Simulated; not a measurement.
# ZnS: a line through an energy map

How does the energy of ZnS (P6_3mc, No. 186; 12 atoms in the cell) vary with c/a of the conventional cell at fixed volume, at shift of Zn3 along [0 0 1] = 0.185 Å?

The COD entry's cell or inner coordinates are ideal or old and differ from later refinements, so a difference from it is no clean test against experiment.

Program: an electronic-structure code. Level of theory: DFT PBEsol, scalar-relativistic, plane waves, PAW. These are calculated values, not measurements.

16 further runs of the same task are left out: 16 set aside as unsound or not needed.

### 1 The system as given

It takes space group P6_3mc (No. 186, hexagonal). The conventional cell has a = 3.785 Å, b = 3.785 Å, c = 18.575 Å, α = 90.00°, β = 90.00°, γ = 120.00°. Zn (site symmetry 3m) has 4 S at 2.32 Å as nearest neighbours. Around S (site symmetry 3m) lie 4 Zn at 2.32 Å.

As a file:

```cif
data_structure
_symmetry_space_group_name_H-M 'P 1'
_symmetry_Int_Tables_number 1
_cell_length_a 3.7852
_cell_length_b 3.7852
_cell_length_c 18.5748
_cell_angle_alpha 90.000
_cell_angle_beta 90.000
_cell_angle_gamma 120.000
_cell_volume 230.48
loop_
_atom_site_label
_atom_site_type_symbol
_atom_site_fract_x
_atom_site_fract_y
_atom_site_fract_z
_atom_site_occupancy
Zn1 Zn 0.00000 0.00000 0.00003 1
Zn2 Zn 0.00000 0.00000 0.50003 1
Zn3 Zn 0.33333 0.66667 0.16682 1
Zn4 Zn 0.66667 0.33333 0.66682 1
Zn5 Zn 0.66667 0.33333 0.33328 1
Zn6 Zn 0.33333 0.66667 0.83328 1
S1 S 0.00000 0.00000 0.12511 1
S2 S 0.00000 0.00000 0.62511 1
S3 S 0.33333 0.66667 0.29164 1
S4 S 0.66667 0.33333 0.79164 1
S5 S 0.66667 0.33333 0.45813 1
S6 S 0.33333 0.66667 0.95813 1
```

This cell was relaxed beforehand with the same method: volume 19.21 Å³/atom, gap on the mesh 2.11 eV.

### 2 The scan

Atoms count from 1 in the order of the input.

The energy is mapped over a free internal coordinate and the cell.

First coordinate, shift of Zn3 along [0 0 1], its symmetry partners moved as symmetry demands (measured in the relaxed cell): 7 values from −0.278 Å. Second coordinate, c/a of the conventional cell at fixed volume: 7 values from 4.515 to 5.300.

Nothing else is relaxed (all other coordinates fixed). Energies count from the relaxed crystal. Points are written as (first, second).

### 3 The run at (0.185 Å, 4.515)

The input, input.yaml:

```yaml
crystal:
  lattice:
    - [3.8919133123, 0.0, 0.0]
    - [-1.9459566561, 3.3704957978, 0.0]
    - [0.0, 0.0, 17.5704318396]
  atoms:
    - { symbol: Zn, position: [0.0, 0.0, 2.77175e-05] }
    - { symbol: Zn, position: [0.0, 0.0, 0.5000277175] }
    - { symbol: Zn, position: [0.3333333333, 0.6666666667, 0.1767974572] }
    - { symbol: Zn, position: [0.6666666667, 0.3333333333, 0.6767974572] }
    - { symbol: Zn, position: [0.6666666667, 0.3333333333, 0.333275358] }
    - { symbol: Zn, position: [0.3333333333, 0.6666666667, 0.833275358] }
    - { symbol: S, position: [0.0, 0.0, 0.1251125986] }
    - { symbol: S, position: [0.0, 0.0, 0.6251125986] }
    - { symbol: S, position: [0.3333333333, 0.6666666667, 0.2916367831] }
    - { symbol: S, position: [0.6666666667, 0.3333333333, 0.7916367831] }
    - { symbol: S, position: [0.6666666667, 0.3333333333, 0.4581259436] }
    - { symbol: S, position: [0.3333333333, 0.6666666667, 0.9581259436] }
basis:
  ecutwfc: 520.0
kpoints:
  mp_grid: { grid: [9, 9, 2] }
hamiltonian:
  xc: pbesol
scf:
  occupations: { method: gaussian, width: 0.05 }
output:
  forces: true
  stress: true
  eigenvalues: true
```

Command:

```sh
> dft run input.yaml --threads 4 --pin off --max-ram 8192MiB --backend cpu --events-out ev --progress --plain --runs-dir out
```

The log of the run, cut to the lines that bear on the results:

```text
Warning: RAYON_NUM_THREADS=4 ignored (pool sized by the plan → 4); use --threads N
[...]
Pseudopotentials: kind: paw
Pseudopotential: Zn, paw, valence charge 12, recommended cutoff 420 eV (normal), Zn.paw
Pseudopotential: S, paw, valence charge 6, recommended cutoff 420 eV (normal), S.paw
Functional definition: PBEsol
[...]
Crystal: 12 atoms, lattice volume = 230.483 Å³
Basis set: ecut = 520 eV, 6203 PW (Γ), exchange–correlation on 60×60×270 points (8 copies of the dense FFT grid, shifted against one another)
Bands: 66, of which v1, the nominal top of the filled ones, is band 54 counted from 1 (53 counted from 0)
Symmetry: 12 space group operations
Space group: P63mc (ITA 186), of the structure as read, at distance tolerance 6.1e-5 Å
k-points: 24 of 162
[...]
SCF iter   1: F=—  HF=-25003.372196 eV  |F-HF|=—  |Δ(HF+E_count)|=         —  Δρ=5.30e-3  dr2=8.59e-2  ethr=1.77e-3  ⟨swp⟩=10.4  Hψ=7949  notcnv=0
[...]
SCF iter   9: F=-25003.342634 eV  HF=-25003.342634 eV  |F-HF|=4.61e-9  |Δ(HF+E_count)|=   2.19e-7  Δρ=1.89e-6  dr2=8.67e-9  ethr=9.26e-11  ⟨swp⟩=9.5  Hψ=6422  notcnv=0
[...]
SCF converged after 9 iterations
Free energy (F): -25003.342634 eV
[...]
E sigma→0 (E₀):  -25003.342634 eV
Fermi energy:    7.067551 eV
[...]
--- Forces (eV/Å), atoms counted from 1 ---
  atom   1  Zn     0.00000000    -0.00000000    -0.62120566
  atom   2  Zn    -0.00000000     0.00000000    -0.62120566
  atom   3  Zn    -0.00000000     0.00000000    -3.89726902
  atom   4  Zn     0.00000000    -0.00000000    -3.89726902
  atom   5  Zn    -0.00000000     0.00000000    -0.61518878
  atom   6  Zn     0.00000000    -0.00000000    -0.61518878
  atom   7  S      0.00000000    -0.00000000     1.19187155
  atom   8  S     -0.00000000     0.00000000     1.19187155
[...]
--- Stress (GPa, compression-positive) ---
       -4.131664       0.000000       0.000000
        0.000000      -4.131664       0.000000
       -0.000000       0.000000      16.130807
  P = ⅓ Tr σ = 2.6225 GPa (26.225 kbar)
--- Band table (eV; the first three rows and the last of 24) ---
[...]
```

Run time: 15 s. Hardware: 4 threads of Arm Neoverse V1, shared host; peak memory 0.94 GiB.

That is 109 meV/atom from the zero.

### 4 Changing settings: n_extra_bands 16

input.yaml, as its differences from that of step 3:

```diff
@@ -26,5 +26,6 @@
   occupations: { method: gaussian, width: 0.05 }
+  n_extra_bands: 16
 output:
   forces: true
+  eigenvalues: true
   stress: true
-  eigenvalues: true
```

Command:

```sh
> dft run input.yaml --threads 4 --pin off --max-ram 8192MiB --backend cpu --events-out ev --progress --plain --runs-dir out
```

The log of the run, cut to the lines that bear on the results:

```text
Warning: RAYON_NUM_THREADS=4 ignored (pool sized by the plan → 4); use --threads N
scf.n_extra_bands = 16 over 54 filled bands (N_el = 108.0): the run solves 70 bands
[...]
[... 4 set-up lines as earlier in the session ...]
[...]
Crystal: 12 atoms, lattice volume = 230.483 Å³
Basis set: ecut = 520 eV, 6203 PW (Γ), exchange–correlation on 60×60×270 points (8 copies of the dense FFT grid, shifted against one another)
Bands: 70, of which v1, the nominal top of the filled ones, is band 54 counted from 1 (53 counted from 0)
[... 2 set-up lines as earlier in the session ...]
k-points: 24 of 162
[...]
SCF iter   9: F=-25003.342634 eV  HF=-25003.342634 eV  |F-HF|=8.66e-9  |Δ(HF+E_count)|=   2.54e-7  Δρ=1.94e-6  dr2=9.43e-9  ethr=9.26e-11  ⟨swp⟩=9.9  Hψ=8161  notcnv=0
[...]
SCF converged after 9 iterations
Free energy (F): -25003.342634 eV
[...]
E sigma→0 (E₀):  -25003.342634 eV
Fermi energy:    7.067553 eV
[...]
--- Forces (eV/Å), atoms counted from 1 ---
  atom   1  Zn     0.00000000    -0.00000000    -0.62120441
  atom   2  Zn    -0.00000000     0.00000000    -0.62120441
  atom   3  Zn    -0.00000000     0.00000000    -3.89726640
  atom   4  Zn     0.00000000    -0.00000000    -3.89726640
  atom   5  Zn    -0.00000000     0.00000000    -0.61518790
  atom   6  Zn     0.00000000    -0.00000000    -0.61518790
  atom   7  S      0.00000000    -0.00000000     1.19187050
  atom   8  S     -0.00000000     0.00000000     1.19187050
[...]
--- Stress (GPa, compression-positive) ---
       -4.131673       0.000000       0.000000
        0.000000      -4.131673      -0.000000
        0.000000       0.000000      16.130796
  P = ⅓ Tr σ = 2.6225 GPa (26.225 kbar)
--- Band table (eV; the first three rows and the last of 24) ---
[...]
```

Wall time 16 s (4 threads of Arm Neoverse V1, shared host); peak memory 0.98 GiB.

| run | ending | energy change | pressure (GPa) | gap (eV) | force (eV/Å) | cycles | time |
| --- | --- | --- | --- | --- | --- | --- | --- |
| step 3 | converged | 0 | 2.6 | 1.96 | 3.90 | 9 | 15 s |
| variant | converged | 0.0 meV/atom | 2.6 | 1.96 | 3.90 | 9 | 16 s |

Energy and cycle count are those of the reference, so the change (band count) left the result and the number of cycles as they were.

### 5 The run at (0.185 Å, 4.646)

input.yaml, as its differences from that of step 3:

```diff
@@ -2,5 +2,5 @@
   lattice:
-    - [3.8919133123, 0.0, 0.0]
-    - [-1.9459566561, 3.3704957978, 0.0]
-    - [0.0, 0.0, 17.5704318396]
+    - [3.8550092925, 0.0, 0.0]
+    - [-1.9275046462, 3.3385359792, 0.0]
+    - [0.0, 0.0, 17.9084456684]
   atoms:
```

Command:

```sh
> dft run input.yaml --threads 4 --pin off --max-ram 8192MiB --backend cpu --events-out ev --progress --plain --runs-dir out
```

The log of the run, cut to the lines that bear on the results:

```text
[...]
SCF converged after 9 iterations
Free energy (F): -25003.814289 eV
[...]
E sigma→0 (E₀):  -25003.814289 eV
Fermi energy:    7.087455 eV
[...]
--- Forces (eV/Å), atoms counted from 1 ---
  atom   1  Zn    -0.00000000    -0.00000000    -0.28258655
  atom   2  Zn     0.00000000     0.00000000    -0.28258655
  atom   3  Zn    -0.00000000     0.00000000    -3.21849527
  atom   4  Zn     0.00000000     0.00000000    -3.21849527
  atom   5  Zn     0.00000000     0.00000000    -0.26918539
  atom   6  Zn     0.00000000    -0.00000000    -0.26918539
  atom   7  S      0.00000000    -0.00000000     0.89362194
  atom   8  S     -0.00000000     0.00000000     0.89362194
[...]
--- Stress (GPa, compression-positive) ---
       -3.090658      -0.000000       0.000000
        0.000000      -3.090658       0.000000
        0.000000      -0.000000      11.138684
  P = ⅓ Tr σ = 1.6525 GPa (16.525 kbar)
--- Band table (eV; the first three rows and the last of 24) ---
[...]
```

Run time: 15 s. Hardware: 4 threads of Arm Neoverse V1, shared host; peak memory 0.94 GiB.

Energy on the map's scale: 70 meV/atom.

### 6 Point (0.185 Å, 4.776)

input.yaml, as its differences from that of step 5:

```diff
@@ -2,5 +2,5 @@
   lattice:
-    - [3.8550092925, 0.0, 0.0]
-    - [-1.9275046462, 3.3385359792, 0.0]
-    - [0.0, 0.0, 17.9084456684]
+    - [3.8194929995, 0.0, 0.0]
+    - [-1.9097464997, 3.3077779671, 0.0]
+    - [0.0, 0.0, 18.2430444134]
   atoms:
```

Command:

```sh
> dft run input.yaml --threads 4 --pin off --max-ram 8192MiB --backend cpu --events-out ev --progress --plain --runs-dir out
```

The log of the run, cut to the lines that bear on the results:

```text
[...]
SCF converged after 9 iterations
Free energy (F): -25004.120111 eV
[...]
E sigma→0 (E₀):  -25004.120111 eV
Fermi energy:    7.118691 eV
[...]
--- Forces (eV/Å), atoms counted from 1 ---
  atom   1  Zn     0.00000000     0.00000000    -0.01158087
  atom   2  Zn    -0.00000000    -0.00000000    -0.01158087
  atom   3  Zn     0.00000000    -0.00000000    -2.65903487
  atom   4  Zn     0.00000000     0.00000000    -2.65903487
  atom   5  Zn     0.00000000    -0.00000000     0.00769753
  atom   6  Zn     0.00000000     0.00000000     0.00769753
  atom   7  S      0.00000000     0.00000000     0.66471124
  atom   8  S     -0.00000000    -0.00000000     0.66471124
[...]
--- Stress (GPa, compression-positive) ---
       -1.974781       0.000000       0.000000
       -0.000000      -1.974781       0.000000
        0.000000       0.000000       6.834088
  P = ⅓ Tr σ = 0.9615 GPa (9.615 kbar)
--- Band table (eV; the first three rows and the last of 24) ---
[...]
```

It took 15 s on 4 threads of Arm Neoverse V1, shared host; peak memory 0.94 GiB.

On the map this point reads 44 meV/atom.

### 7 The run at (0.185 Å, 4.907)

input.yaml, as its differences from that of step 6:

```diff
@@ -2,5 +2,5 @@
   lattice:
-    - [3.8194929995, 0.0, 0.0]
-    - [-1.9097464997, 3.3077779671, 0.0]
-    - [0.0, 0.0, 18.2430444134]
+    - [3.7852258349, 0.0, 0.0]
+    - [-1.8926129174, 3.2781017321, 0.0]
+    - [0.0, 0.0, 18.5748434008]
   atoms:
```

Command:

```sh
> dft run input.yaml --threads 4 --pin off --max-ram 8192MiB --backend cpu --events-out ev --progress --plain --runs-dir out
```

The log of the run, cut to the lines that bear on the results:

```text
Warning: RAYON_NUM_THREADS=4 ignored (pool sized by the plan → 4); use --threads N
[...]
[... 4 set-up lines as earlier in the session ...]
[...]
Crystal: 12 atoms, lattice volume = 230.483 Å³
Basis set: ecut = 520 eV, 6207 PW (Γ), exchange–correlation on 60×60×288 points (8 copies of the dense FFT grid, shifted against one another)
Bands: 66, of which v1, the nominal top of the filled ones, is band 54 counted from 1 (53 counted from 0)
[... 2 set-up lines as earlier in the session ...]
k-points: 24 of 162
[...]
SCF iter   1: F=—  HF=-25004.314166 eV  |F-HF|=—  |Δ(HF+E_count)|=         —  Δρ=5.45e-3  dr2=9.04e-2  ethr=1.77e-3  ⟨swp⟩=10.5  Hψ=7808  notcnv=0  defer=7
[...]
SCF iter   9: F=-25004.284367 eV  HF=-25004.284367 eV  |F-HF|=3.75e-9  |Δ(HF+E_count)|=   1.90e-7  Δρ=1.99e-6  dr2=9.81e-9  ethr=9.26e-11  ⟨swp⟩=9.6  Hψ=6401  notcnv=0
[...]
SCF converged after 9 iterations
Free energy (F): -25004.284367 eV
[...]
E sigma→0 (E₀):  -25004.284367 eV
Fermi energy:    7.144049 eV
[...]
--- Forces (eV/Å), atoms counted from 1 ---
  atom   1  Zn     0.00000000     0.00000000     0.20409489
  atom   2  Zn    -0.00000000     0.00000000     0.20409489
  atom   3  Zn    -0.00000000     0.00000000    -2.19957923
  atom   4  Zn     0.00000000     0.00000000    -2.19957923
  atom   5  Zn    -0.00000000     0.00000000     0.22805391
  atom   6  Zn     0.00000000    -0.00000000     0.22805391
  atom   7  S      0.00000000    -0.00000000     0.49276810
  atom   8  S     -0.00000000     0.00000000     0.49276810
[...]
--- Stress (GPa, compression-positive) ---
       -0.794821      -0.000000      -0.000000
       -0.000000      -0.794821      -0.000000
       -0.000000      -0.000000       3.128276
  P = ⅓ Tr σ = 0.5129 GPa (5.129 kbar)
--- Band table (eV; the first three rows and the last of 24) ---
[...]
```

Wall time 15 s (4 threads of Arm Neoverse V1, shared host); peak memory 0.94 GiB.

On the map this point reads 30 meV/atom.

(Part 1 of 2 ends here.)
